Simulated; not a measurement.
**C3H5BO: a few dozen steps of dynamics**

What does C3H5BO do in its first 60 fs with a Langevin thermostat, with the temperature set to 700 K?

The runs use an electronic-structure code, Gaussian basis; PBE/6-31G* with D3(BJ) dispersion.

**1. Structure used throughout**

An earlier PBE0-D4/def2-TZVP relaxation fixed the geometry.

SMILES `OCB1C=C1`, 10 atoms, charge 0, spin multiplicity 1.

Atoms are counted from 1 here; the program's logs count them from 0.

Bond lengths: O1–C2 1.421 Å, O1–H6 0.959 Å, C2–B3 1.552 Å, C2–H7 1.097 Å, C2–H8 1.102 Å, B3–C4 1.474 Å, B3–C5 1.470 Å, C4–C5 1.344 Å, C4–H9 1.082 Å, C5–H10 1.081 Å. Angles: C2–O1–H6 107.8°, O1–C2–B3 115.8°, O1–C2–H7 107.7°, O1–C2–H8 110.2°, B3–C2–H7 109.3°, B3–C2–H8 108.4°, H7–C2–H8 105.0°, C2–B3–C4 151.7°, C2–B3–C5 153.9°, C4–B3–C5 54.3°, B3–C4–C5 62.7°, B3–C4–H9 158.9°, C5–C4–H9 138.4°, B3–C5–C4 63.0°, B3–C5–H10 158.3°, C4–C5–H10 138.6°.

**2. The run**

in.yaml reads:

```yaml
crystal:
  periodic: [false, false, false]
  atoms:
    - {symbol: O, position_ang: [-1.407105, -1.688804, 0.134294]}
    - {symbol: C, position_ang: [-0.162369, -1.262215, -0.402419]}
    - {symbol: B, position_ang: [0.277466, 0.177119, -0.024480]}
    - {symbol: C, position_ang: [0.026755, 1.491087, 0.595205]}
    - {symbol: C, position_ang: [1.208361, 1.314515, -0.019745]}
    - {symbol: H, position_ang: [-1.908146, -0.906419, 0.372160]}
    - {symbol: H, position_ang: [0.603866, -1.973583, -0.071300]}
    - {symbol: H, position_ang: [-0.172935, -1.344689, -1.501266]}
    - {symbol: H, position_ang: [-0.494598, 2.267199, 1.139030]}
    - {symbol: H, position_ang: [2.111705, 1.874789, -0.218481]}
basis:
  gaussian: {orbitals: "6-31G*"}
magnetization: {spin_polarized: true, initial_magnetization: 0}
hamiltonian: {xc: {name: PBE}, dispersion: d3bj}
md: {timestep: 2 fs, n_steps: 30, ensemble: nvt_langevin, temperature: 700, initial_velocities: maxwell_boltzmann, friction: 0.01, seed: 797}
```

Command:

```sh
$ dft run in.yaml --threads 2 --pin off --events-out ev --progress --plain --max-ram 4352MiB
```

What it wrote, shortened:

```text
Functional definition: PBE
  name "PBE"
  cite "Perdew, Burke & Ernzerhof, Phys. Rev. Lett. 77, 3865 (1996) doi:10.1103/PhysRevLett.77.3865"
  parent pbe
[...]
989 factors; their error is unknown
[...]
mean field -5905.93211031 eV, -217.0390018695 hartree, gradient 2.9e-5 eV, S^2 0.000000; 0 other end points of the search recorded, 0 dependent functions left out
[...]
reference -5905.93213312 eV, -217.0390027076 hartree; 18, 18 occupied and 67, 67 virtual orbitals, 989 factors
md step     0: t =     0.00 fs  T =   630.0 K  F+E_penalty+E_count = -5906.10337709 eV  E_kin = 0.814338 eV  (30 SCF iters)
[...]
md step     7: t =    14.00 fs  T =   433.4 K  F+E_penalty+E_count = -5905.75350010 eV  E_kin = 0.560175 eV  (32 SCF iters, 5 dispersion substeps)
[...]
md step    14: t =    28.00 fs  T =   519.4 K  F+E_penalty+E_count = -5905.73383586 eV  E_kin = 0.671318 eV  (32 SCF iters, 5 dispersion substeps)
[...]
md step    21: t =    42.00 fs  T =   702.0 K  F+E_penalty+E_count = -5905.86088418 eV  E_kin = 0.907459 eV  (33 SCF iters, 5 dispersion substeps)
[...]
md step    28: t =    56.00 fs  T =   854.0 K  F+E_penalty+E_count = -5905.78817307 eV  E_kin = 1.103932 eV  (32 SCF iters, 5 dispersion substeps)
[...]
md step    29: t =    58.00 fs  T =   650.6 K  F+E_penalty+E_count = -5905.53929776 eV  E_kin = 0.840960 eV  (32 SCF iters, 5 dispersion substeps)
[...]
md step    30: t =    60.00 fs  T =   659.8 K  F+E_penalty+E_count = -5905.40548506 eV  E_kin = 0.852857 eV  (33 SCF iters, 5 dispersion substeps)
Total energy: -5905.40550838 eV, -217.0196496052 hartree
Atom 0 at    -1.220947    -1.673996     0.469304 Å, force     1.531370    -0.630720     0.194262 eV/Å
Atom 1 at    -0.166472    -1.086835    -0.419902 Å, force    -3.103974    -3.141864    -1.914204 eV/Å
Atom 2 at     0.234686     0.359624    -0.292604 Å, force     1.045034     0.428986    -0.872026 eV/Å
Atom 3 at     0.261638     1.630707     0.386128 Å, force    -1.278382     2.464108     3.195780 eV/Å
Atom 4 at     1.080823     1.589657    -0.641066 Å, force     1.693107    -0.843108    -2.354097 eV/Å
Atom 5 at    -1.683276    -0.959571     0.903522 Å, force    -0.293727     1.007462     0.469430 eV/Å
Atom 6 at     0.694918    -1.820198    -0.479579 Å, force    -0.583503     0.602940     0.301623 eV/Å
Atom 7 at    -0.829053    -1.357028    -1.386885 Å, force     2.142712     1.186036     0.689108 eV/Å
Atom 8 at     0.055013     2.374199     1.190033 Å, force    -0.141698    -0.456619    -0.347182 eV/Å
Atom 9 at     1.885501     2.190238    -1.175030 Å, force    -1.010938    -0.617220     0.637306 eV/Å
Dipole moment:     0.148531     0.485903    -0.041632 e Å
```

Wall time 1.9 min (2 threads of Intel Xeon at 2.50GHz, shared host).

**3. The trajectory**

One row in 2; energies are counted from the first frame:

```csv
time (fs),T (K),potential (meV),C2–H8 (Å)
0.0,630,0.0,1.102
4.0,304,407.9,1.233
8.0,240,461.5,1.054
12.0,436,204.7,1.136
16.0,485,259.5,1.220
20.0,455,440.8,1.047
24.0,381,385.1,1.143
28.0,519,369.5,1.198
32.0,363,476.2,1.038
36.0,408,393.6,1.174
40.0,697,141.3,1.138
44.0,681,345.2,1.093
48.0,416,807.1,1.206
52.0,592,456.3,1.106
56.0,854,315.2,1.168
60.0,660,697.9,1.203
```

Positions (Å) and forces (eV/Å) at 60.0 fs:

```xyz
10

O    -1.221   -1.674    0.469    1.531   -0.631    0.194
C    -0.166   -1.087   -0.420   -3.104   -3.142   -1.914
B     0.235    0.360   -0.293    1.045    0.429   -0.872
C     0.262    1.631    0.386   -1.278    2.464    3.196
C     1.081    1.590   -0.641    1.693   -0.843   -2.354
H    -1.683   -0.960    0.904   -0.294    1.007    0.469
H     0.695   -1.820   -0.480   -0.584    0.603    0.302
H    -0.829   -1.357   -1.387    2.143    1.186    0.689
H     0.055    2.374    1.190   -0.142   -0.457   -0.347
H     1.886    2.190   -1.175   -1.011   -0.617    0.637
```

**4. Results**

| quantity | value |
| --- | --- |
| length | 30 steps of 2.0 fs |
| temperature, first and last frame | 630, 660 K |
| temperature, second half | mean 571 K, from 351 to 854 K |
| swing of the potential | 807 meV |
| range of C2–H8 | 1.035 to 1.233 Å |

What this shows: From 630 K at the start the temperature swings between 240 and 854 K: with 10 atoms there is no steady value. C2–H8 swings most, by 0.20 Å; no bond breaks. A run of 60 fs gives no averages.
